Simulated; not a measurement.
# KBe4I: one candidate of a structure search, part 3 of 3

Aim: relax a trial structure of KBe4I and see where it ends.

DFT PBE, scalar-relativistic, plane waves, PAW. The steps go on from the part before.

**5. Relaxing again on a mesh for the new cell**

input.yaml

```yaml
crystal:
  lattice:
    - [0.0, 3.8467711833, 3.8467711833]
    - [3.8467711833, 0.0, 3.8467711833]
    - [3.8467711833, 3.8467711833, 0.0]
  atoms:
    - { symbol: K, position: [0.0, 0.0, 0.0] }
    - { symbol: Be, position: [0.3532582887, 0.3532582887, 0.3532582887] }
    - { symbol: Be, position: [0.3532582887, 0.9402251338, 0.3532582887] }
    - { symbol: Be, position: [0.9402251338, 0.3532582887, 0.3532582887] }
    - { symbol: Be, position: [0.3532582887, 0.3532582887, 0.9402251338] }
    - { symbol: I, position: [0.75, 0.75, 0.75] }
basis:
  ecutwfc: 420
kpoints:
  mp_grid: { grid: [8, 8, 8] }
hamiltonian:
  xc: pbe
scf:
  occupations: { method: gaussian, width: 0.1 }
output:
  forces: true
  stress: true
  eigenvalues: true
  write_density: true
  write_potential: true
  elf: true
  volumetric_format: npy
relax:
  adjacent_minimum: "off"
  f_tol: 0.01
  max_steps: 80
  cell: { stress_tol: 0.05 }
```

Command:

```sh
$ dft run input.yaml --threads 1 --pin off --max-ram 2560MiB --backend cpu --events-out ev --progress --plain --runs-dir out
```

Log, cut to the lines that bear on the results:

```text
Warning: RAYON_NUM_THREADS=1 ignored (pool sized by the plan → 1); use --threads N
[...]
Pseudopotentials: kind: paw
Pseudopotential: K, paw, valence charge 9, recommended cutoff 420 eV (normal), K.paw
Pseudopotential: Be, paw, valence charge 2, recommended cutoff 420 eV (normal), Be.paw
Pseudopotential: I, paw, valence charge 17, recommended cutoff 420 eV (normal), I.paw
Functional definition: PBE
[...]
Crystal: 6 atoms, lattice volume = 113.846 Å³
[...]
    - [3.8467711833, 0.0, 3.8467711833]
    - [3.8467711833, 3.8467711833, 0.0]
  atoms:
    - { symbol: K, position: [-1.3877787807814457e-17, -1.3877787807814457e-17, -1.3877787807814457e-17] }
    - { symbol: Be, position: [0.353258288725, 0.353258288725, 0.353258288725] }
    - { symbol: Be, position: [0.353258288725, 0.9402251338250001, 0.353258288725] }
    - { symbol: Be, position: [0.9402251338250001, 0.353258288725, 0.353258288725] }
    - { symbol: Be, position: [0.353258288725, 0.353258288725, 0.9402251338250001] }
    - { symbol: I, position: [0.75, 0.75, 0.75] }
```

It took 4.9 s on 1 thread of AMD EPYC 9R45 (Zen 5), shared host; peak memory 0.45 GiB.

Relaxation path:

```csv
step,E - E(step 1) (eV/cell),largest force component (eV/Å),pressure (GPa),volume (Å³)
1,0.0000,0.0041,0.00,113.85
2,0.0000,0.0041,0.00,113.85
```

Step 1 is the start. Step 2 repeats the geometry before it on a plane-wave basis chosen anew for that cell, so its energy need not be comparable with the rows above.

Lengths and angles in the start's conventional setting:

|  | before | after | change |
| --- | --- | --- | --- |
| a (Å) | 7.694 | 7.694 | 0.0 % |
| b (Å) | 7.694 | 7.694 | 0.0 % |
| c (Å) | 7.694 | 7.694 | 0.0 % |
| volume (Å³/atom) | 18.97 | 18.97 | 0.0 % |
| shortest distance (Å) | 2.247 | 2.247 | 0.0 % |
| space group (0.01 Å) | F-43m | F-43m | same |

The run keeps the 24 symmetry operations of the start, so it could not have lowered the symmetry.

The maps below are laid out on this run's own conventional cell (a, b, c = 7.694, 7.694, 7.694 Å).

Density in a lattice plane of the grid's cell (edges 7.69 and 7.69 Å, at 0.147 of the third edge), which holds Be.

Ten even steps from ' ' (0.06 e/Å³) to '@' (1.27 e/Å³):
```
                                                
            ..                    ......        
          ......                ..------..      
        ..........            ..--++**++--..    
      ..............          ::==##@@##==::    
        ..........            ..--**##++--..    
          ......                ::------..      
            ..                    ......        
                                                
                      ......                    
                                                
          ......                    ..          
        ..------..                ......        
      ..--++**++--..            ..........      
      ::==##@@##==::          ..............    
      ..--**##++--..            ..........      
        ::------..                ......        
          ......                    ..          
                                                
....                                          ..
```
Columns run along the first of these edges and rows up along the second, over one cell in 24 and 20 even steps from the bottom left corner. Atoms in the plane (fractional): Be at (0.35, 0.85), Be at (0.85, 0.35), Be at (0.15, 0.65), Be at (0.65, 0.15).

ELF in the same plane.

Ten even steps from '0' (0.00) to '9' (0.77):
```
210036765577643223321002
001368830026532246775100
014799820015523578888620
258999951146434788888852
478889998887435888788853
464015999985225888888743
551002899741002688887532
562003886310000157764223
677556763101220012332234
666554421013431012445566
643223321002210036765577
532246775100001368830026
523578888620014799820015
434788888852258999951146
435888788853478889998887
225888888743464015999985
002688887532551002899741
000157764223562003886310
220012332234677556763101
431012445566666554421013
```
Columns run along the first of these edges and rows up along the second, over one cell in 24 and 20 even steps from the bottom left corner. Atoms in the plane (fractional): Be at (0.35, 0.85), Be at (0.85, 0.35), Be at (0.15, 0.65), Be at (0.65, 0.15).

Both are smooth fields of the valence electrons: close to the nuclei they are not physical.

Maxima of ELF outside the ion cores: 0.80 on the Be–Be line, 1.2 Å from Be; 0.74 beside Be, off the lines to its neighbours, 1.3 Å from Be; 0.71 between the atoms, 2.0 Å from Be.

**6. Variant: ecutwfc 700 eV, ecutrho_ratio 12, mixing.algorithm anderson, mixing.beta 0.3, mixing.ndim 4**

input.yaml: that of step 5 with these lines changed.

```diff
@@ -13,3 +13,4 @@
 basis:
-  ecutwfc: 420
+  ecutwfc: "700 eV"
+  ecutrho_ratio: 12
 kpoints:
@@ -20,14 +21,6 @@
   occupations: { method: gaussian, width: 0.1 }
+  mixing: { algorithm: anderson, beta: 0.3, ndim: 4 }
 output:
   forces: true
+  eigenvalues: true
   stress: true
-  eigenvalues: true
-  write_density: true
-  write_potential: true
-  elf: true
-  volumetric_format: npy
-relax:
-  adjacent_minimum: "off"
-  f_tol: 0.01
-  max_steps: 80
-  cell: { stress_tol: 0.05 }
```

Command:

```sh
$ dft run input.yaml --threads 1 --pin off --max-ram 2560MiB --backend cpu --events-out ev --progress --plain --runs-dir out
```

Log, cut to the lines that bear on the results:

```text
Warning: RAYON_NUM_THREADS=1 ignored (pool sized by the plan → 1); use --threads N
[...]
[... 5 set-up lines as earlier in the session ...]
[...]
Crystal: 6 atoms, lattice volume = 113.846 Å³
[...]
  atom   3  Be     0.00410954    -0.00410954     0.00410954
  atom   4  Be    -0.00410954     0.00410954     0.00410954
  atom   5  Be     0.00410954     0.00410954    -0.00410954
  atom   6  I      0.00000000    -0.00000000    -0.00000000
[...]
--- Stress (GPa, compression-positive) ---
        0.001267      -0.000000      -0.000000
       -0.000000       0.001267       0.000000
       -0.000000       0.000000       0.001267
  P = ⅓ Tr σ = 0.0013 GPa (0.013 kbar)
--- Band table (eV; the first three rows and the last of 29) ---
[... band rows left out ...]
[...]
```

Wall time 5.4 s (1 thread of AMD EPYC 9R45 (Zen 5), shared host); peak memory 1 GiB.

| run | ending | energy change | pressure (GPa) | gap (eV) | force (eV/Å) | cycles | time |
| --- | --- | --- | --- | --- | --- | --- | --- |
| step 5 | converged | 0 | 0.0 | 0.00 | 0.01 | - | 4.9 s |
| variant | converged | -0.4 meV/atom | 0.0 | 0.00 | 0.01 | 10 | 5.4 s |

Changing the cutoff, numerical grids and mixing hardly moves the energy: -0.4 meV/atom.

**7. What came out**

What follows sums up all 3 parts. Changes of volume or cell count from the first structure of part 1.

| quantity | value |
| --- | --- |
| symmetry at the end (tolerance 0.05 Å) | space group F-43m (No. 216) |
| conventional cell | a = 7.694 Å, b = 7.694 Å, c = 7.694 Å, α = 90.00°, β = 90.00°, γ = 90.00° |
| volume | 18.97 Å³/atom |
| energy over the elements | +1.02 eV/atom |
| gap on the mesh | none (metal) |

**Reading.** The space group F-43m (No. 216) is kept, and the volume per atom grows by 16.1 % from the first guess. The formation energy is positive, so the separate elements lie lower. No finished test with a distortion of lower symmetry is shown, so the end may be a saddle point. The runs treat I without spin-orbit coupling. Spin polarisation is off in the runs that give these values; a magnetic solution could lie lower.
